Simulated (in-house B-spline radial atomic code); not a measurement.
**Np⁵⁸⁺: excited configurations**

Aim: the energies of several excited configurations of Np⁵⁸⁺ above a reference configuration, each from its own self-consistent run.

Method: Dirac-Hartree-Fock, average of configuration, Fermi nucleus, basis-set limit. Code: in-house B-spline radial atomic code version 1.

## Step 1: What is computed

- element: neptunium (Z = 93)
- charge: +58
- electrons: 35
- configuration: [Ar] 3d10 4s2 4p5
- Hamiltonian: Dirac-Coulomb
- nucleus: Fermi, rms radius 5.744 fm

The outer shells:

[Ar] 3d10 4s2 4p5
```
[Ar] core
3d [↑↓][↑↓][↑↓][↑↓][↑↓]
4s [↑↓]
4p [↑↓][↑↓][↑ ]
```

The boxes draw the filling by Hund's rule, which heavy ions in jj coupling don't follow; these runs average over all states of the configuration.

Input settings:

```ini
Z = 93
electrons = 35.0
configuration = [Ar] 3d10 4s2 4p5
hamiltonian = dirac
method = hf
spin_polarised = False
nucleus = fermi
rms_radius = 5.743554869145866
mass_number = 237
atomic_mass = 237.04817164
speed_of_light = 137.035999084
```

The reference is known from an earlier run: -26141.648835 hartree in all. Up to eight levels, counted from the top:

| orbital | occupation | energy (eV) | <r> (bohr) |
| --- | --- | --- | --- |
| 3s1/2 | 2 | -9002.37 | 0.1425 |
| 3p1/2 | 2 | -8640.68 | 0.1338 |
| 3p3/2 | 4 | -7659.27 | 0.1510 |
| 3d3/2 | 4 | -7106.49 | 0.1300 |
| 3d5/2 | 6 | -6908.04 | 0.1351 |
| 4s1/2 | 2 | -4296.66 | 0.2857 |
| 4p1/2 | 1.66667 | -4128.59 | 0.2806 |
| 4p3/2 | 3.33333 | -3799.60 | 0.3053 |

## Step 2: Configuration [Ar] 3d10 4s1 4p5 8s1

The settings differ from step 1 so:

```diff
@@ -2,3 +2,3 @@
 electrons = 35.0
-configuration = [Ar] 3d10 4s2 4p5
+configuration = [Ar] 3d10 4s1 4p5 8s1
 hamiltonian = dirac
```

Main fields of the result record, rounded:

```text
status: converged
iterations: 11
energy [hartree]: {"total": -26015.9858817, "kinetic": 32549.0030696, "nuclear": -62703.5313114, "coulomb": 4474.52650299, "exact_exchange": -335.984142917}
breit [hartree]: {"gaunt": 41.54969, "retardation": -4.245534, "frequency_dependence": -1.061911}
qed [hartree]: {"self_energy": 35.36719, "uehling": -8.972925, "wichmann_kroll": 0.4836594}
total_with_corrections [hartree]: -25952.8293575
orbitals [hartree, bohr; first row names the columns]:
  - ["name", "occ", "eps", "<r>"]
  - ["1s1/2", 2.0, -4520.2681, 0.01344]
  - ["2s1/2", 2.0, -956.65108, 0.055512]
  - ["2p1/2", 2.0, -926.70783, 0.044933]
  - ["2p3/2", 4.0, -777.68377, 0.055206]
  - ["3s1/2", 2.0, -333.46566, 0.14248]
  - ["3p1/2", 2.0, -320.30407, 0.13365]
  - ["3p3/2", 4.0, -284.16251, 0.15079]
  - ["3d3/2", 4.0, -263.9554, 0.12987]
  - ["3d5/2", 6.0, -256.64005, 0.13494]
  - ["4s1/2", 1.0, -159.90183, 0.28516]
  - ["4p1/2", 1.6667, -153.58975, 0.27955]
  - ["4p3/2", 3.3333, -141.39296, 0.3042]
  - ["8s1/2", 1.0, -32.408495, 1.3741]
sum_r [bohr^k]: {"-1": 674.3884, "1": 6.072283, "2": 3.122499}
energy_minus_base [hartree]: 125.662953
energy_minus_base_with_corrections [hartree]: 125.38414
```

Run time: 1.8 s. Hardware: 1 thread, shared host.

energy_minus_base is the energy less that of the reference run.

## Step 3: Run with [Ar] 3d10 4s1 4p5 8p1

The settings differ from step 2 so:

```diff
@@ -2,3 +2,3 @@
 electrons = 35.0
-configuration = [Ar] 3d10 4s1 4p5 8s1
+configuration = [Ar] 3d10 4s1 4p5 8p1
 hamiltonian = dirac
```

From the record:

```text
status: converged
iterations: 8
energy [hartree]: {"total": -26014.6080115, "kinetic": 32545.3612676, "nuclear": -62697.8830759, "coulomb": 4473.88809248, "exact_exchange": -335.974295706}
breit [hartree]: {"gaunt": 41.55405, "retardation": -4.246802, "frequency_dependence": -1.063102}
qed [hartree]: {"self_energy": 35.35325, "uehling": -8.968921, "wichmann_kroll": 0.4834616}
total_with_corrections [hartree]: -25951.4597367
orbitals [hartree, bohr; first row names the columns]:
  - ["name", "occ", "eps", "<r>"]
  - ["1s1/2", 2.0, -4520.2798, 0.01344]
  - ["2s1/2", 2.0, -956.66173, 0.055512]
  - ["2p1/2", 2.0, -926.72408, 0.044933]
  - ["2p3/2", 4.0, -777.70066, 0.055206]
  - ["3s1/2", 2.0, -333.48062, 0.14248]
  - ["3p1/2", 2.0, -320.32505, 0.13365]
  - ["3p3/2", 4.0, -284.18371, 0.15079]
  - ["3d3/2", 4.0, -263.97541, 0.12987]
  - ["3d5/2", 6.0, -256.6602, 0.13494]
  - ["4s1/2", 1.0, -160.1136, 0.28457]
  - ["4p1/2", 1.6667, -153.61203, 0.27954]
  - ["4p3/2", 3.3333, -141.4152, 0.30419]
  - ["8p1/2", 0.33333, -31.605226, 1.3846]
  - ["8p3/2", 0.66667, -30.44781, 1.4379]
sum_r [bohr^k]: {"-1": 674.3276, "1": 6.117735, "2": 3.268847}
energy_minus_base [hartree]: 127.040823
energy_minus_base_with_corrections [hartree]: 126.753761
```

Wall time 1.4 s (1 thread, shared host).

## Step 4: Run with [Ne] 3s2 3p5 3d10 4s2 4p5 8p1

The settings differ from step 3 so:

```diff
@@ -2,3 +2,3 @@
 electrons = 35.0
-configuration = [Ar] 3d10 4s1 4p5 8p1
+configuration = [Ne] 3s2 3p5 3d10 4s2 4p5 8p1
 hamiltonian = dirac
```

From the record:

```text
status: converged
iterations: 14
energy [hartree]: {"total": -25879.4653737, "kinetic": 32406.7647079, "nuclear": -62353.5435045, "coulomb": 4396.24709778, "exact_exchange": -328.933674888}
breit [hartree]: {"gaunt": 41.05871, "retardation": -4.178625, "frequency_dependence": -1.032446}
qed [hartree]: {"self_energy": 35.46924, "uehling": -9.011157, "wichmann_kroll": 0.4854603}
total_with_corrections [hartree]: -25816.6377156
orbitals [hartree, bohr; first row names the columns]:
  - ["name", "occ", "eps", "<r>"]
  - ["1s1/2", 2.0, -4524.3125, 0.013438]
  - ["2s1/2", 2.0, -959.87192, 0.055479]
  - ["2p1/2", 2.0, -929.96904, 0.044952]
  - ["2p3/2", 4.0, -780.78904, 0.055233]
  - ["3s1/2", 2.0, -335.09917, 0.14204]
  - ["3p1/2", 1.6667, -302.16804, 0.12388]
  - ["3p3/2", 3.3333, -267.19904, 0.13956]
  - ["3d3/2", 4.0, -265.94331, 0.12939]
  - ["3d5/2", 6.0, -258.5885, 0.13442]
  - ["4s1/2", 2.0, -160.69063, 0.28374]
  - ["4p1/2", 1.6667, -174.83255, 0.28774]
  - ["4p3/2", 3.3333, -161.17789, 0.31349]
  - ["8p1/2", 0.33333, -31.653951, 1.3825]
  - ["8p3/2", 0.66667, -30.494551, 1.4357]
sum_r [bohr^k]: {"-1": 670.6259, "1": 6.238565, "2": 3.320674}
energy_minus_base [hartree]: 262.183461
energy_minus_base_with_corrections [hartree]: 261.575782
```

It took 2 s on 1 thread, shared host.

## Step 5: Configuration [Ar] 3d10 4s2 4p4 8f1

The settings differ from step 4 so:

```diff
@@ -2,3 +2,3 @@
 electrons = 35.0
-configuration = [Ne] 3s2 3p5 3d10 4s2 4p5 8p1
+configuration = [Ar] 3d10 4s2 4p4 8f1
 hamiltonian = dirac
```

From the record:

```text
status: converged
iterations: 8
energy [hartree]: {"total": -26026.3263192, "kinetic": 32580.6685199, "nuclear": -62746.8449995, "coulomb": 4477.30674736, "exact_exchange": -337.456586965}
breit [hartree]: {"gaunt": 41.50216, "retardation": -4.233173, "frequency_dependence": -1.049804}
qed [hartree]: {"self_energy": 35.50537, "uehling": -9.012705, "wichmann_kroll": 0.4856261}
total_with_corrections [hartree]: -25963.0923582
orbitals [hartree, bohr; first row names the columns]:
  - ["name", "occ", "eps", "<r>"]
  - ["1s1/2", 2.0, -4520.2885, 0.013439]
  - ["2s1/2", 2.0, -956.66814, 0.055503]
  - ["2p1/2", 2.0, -926.65866, 0.044933]
  - ["2p3/2", 4.0, -777.62713, 0.055206]
  - ["3s1/2", 2.0, -333.47652, 0.14235]
  - ["3p1/2", 2.0, -320.2001, 0.13367]
  - ["3p3/2", 4.0, -284.06648, 0.15082]
  - ["3d3/2", 4.0, -263.86981, 0.12987]
  - ["3d5/2", 6.0, -256.55548, 0.13495]
  - ["4s1/2", 2.0, -159.71294, 0.2848]
  - ["4p1/2", 1.3333, -153.75832, 0.27958]
  - ["4p3/2", 2.6667, -141.58255, 0.30409]
  - ["8f5/2", 0.42857, -28.367069, 1.4572]
  - ["8f7/2", 0.57143, -28.276674, 1.4624]
sum_r [bohr^k]: {"-1": 674.8549, "1": 6.146519, "2": 3.411424}
energy_minus_base [hartree]: 115.322516
energy_minus_base_with_corrections [hartree]: 115.12114
```

It took 0.79 s on 1 thread, shared host.

## Step 6: [Ne] 3s2 3p5 3d10 4s2 4p5 7s1

The settings differ from step 5 so:

```diff
@@ -2,3 +2,3 @@
 electrons = 35.0
-configuration = [Ar] 3d10 4s2 4p4 8f1
+configuration = [Ne] 3s2 3p5 3d10 4s2 4p5 7s1
 hamiltonian = dirac
```

From the record:

```text
status: converged
iterations: 14
energy [hartree]: {"total": -25891.8278051, "kinetic": 32423.6482954, "nuclear": -62393.4165657, "coulomb": 4406.97471357, "exact_exchange": -329.034248397}
breit [hartree]: {"gaunt": 41.0642, "retardation": -4.178848, "frequency_dependence": -1.03108}
qed [hartree]: {"self_energy": 35.49207, "uehling": -9.017449, "wichmann_kroll": 0.4857739}
total_with_corrections [hartree]: -25828.9766339
orbitals [hartree, bohr; first row names the columns]:
  - ["name", "occ", "eps", "<r>"]
  - ["1s1/2", 2.0, -4523.9662, 0.013438]
  - ["2s1/2", 2.0, -959.54982, 0.055479]
  - ["2p1/2", 2.0, -929.63446, 0.044952]
  - ["2p3/2", 4.0, -780.45784, 0.055234]
  - ["3s1/2", 2.0, -334.79522, 0.14204]
  - ["3p1/2", 1.6667, -301.86416, 0.12389]
  - ["3p3/2", 3.3333, -266.89991, 0.13958]
  - ["3d3/2", 4.0, -265.62803, 0.1294]
  - ["3d5/2", 6.0, -258.2742, 0.13443]
  - ["4s1/2", 2.0, -160.41356, 0.28375]
  - ["4p1/2", 1.6667, -174.53368, 0.28778]
  - ["4p3/2", 3.3333, -160.8821, 0.31354]
  - ["7s1/2", 1.0, -43.243625, 1.0246]
sum_r [bohr^k]: {"-1": 671.0547, "1": 5.845575, "2": 2.246198}
energy_minus_base [hartree]: 249.82103
energy_minus_base_with_corrections [hartree]: 249.236864
```

Wall time 1 s (1 thread, shared host).

## Step 7: All configurations in order

| net move | configuration | energy above the reference (eV) | with Breit, QED, recoil (eV) | largest <r> (bohr) |
| --- | --- | --- | --- | --- |
| 4p → 8f | [Ar] 3d10 4s2 4p4 8f1 | 3138.09 | 3132.61 | 1.46 |
| 4s → 8s | [Ar] 3d10 4s1 4p5 8s1 | 3419.46 | 3411.88 | 1.37 |
| 4s → 8p | [Ar] 3d10 4s1 4p5 8p1 | 3456.96 | 3449.15 | 1.44 |
| 3p → 7s | [Ne] 3s2 3p5 3d10 4s2 4p5 7s1 | 6797.98 | 6782.08 | 1.02 |
| 3p → 8p | [Ne] 3s2 3p5 3d10 4s2 4p5 8p1 | 7134.38 | 7117.84 | 1.44 |

Quantum defects of the promoted electron, δ = n − ζ/√(−2ε) with ζ = 59 and ε its orbital energy in hartree:

| promotion | δ |
| --- | --- |
| 4p → 8f | 0.160 |
| 4s → 8s | 0.672 |
| 4s → 8p | 0.487 |
| 3p → 7s | 0.656 |
| 3p → 8p | 0.493 |

At the bottom stands 4p → 8f (3138.09 eV), at the top 3p → 8p (7134.38 eV). Koopmans' estimate of the ionisation threshold is 3799.60 eV; 2 configurations exceed it by over 2 % and could autoionise. Of those tabulated, the defect is largest for 8s (0.67) and least for 8f (0.16). Two partly filled shells share a symmetry and can mix in the average, which may lower the energy, for: 4s → 8s; 4s → 8p; 3p → 7s; 3p → 8p. These are averages over configurations, without correlation, not spectroscopic levels.
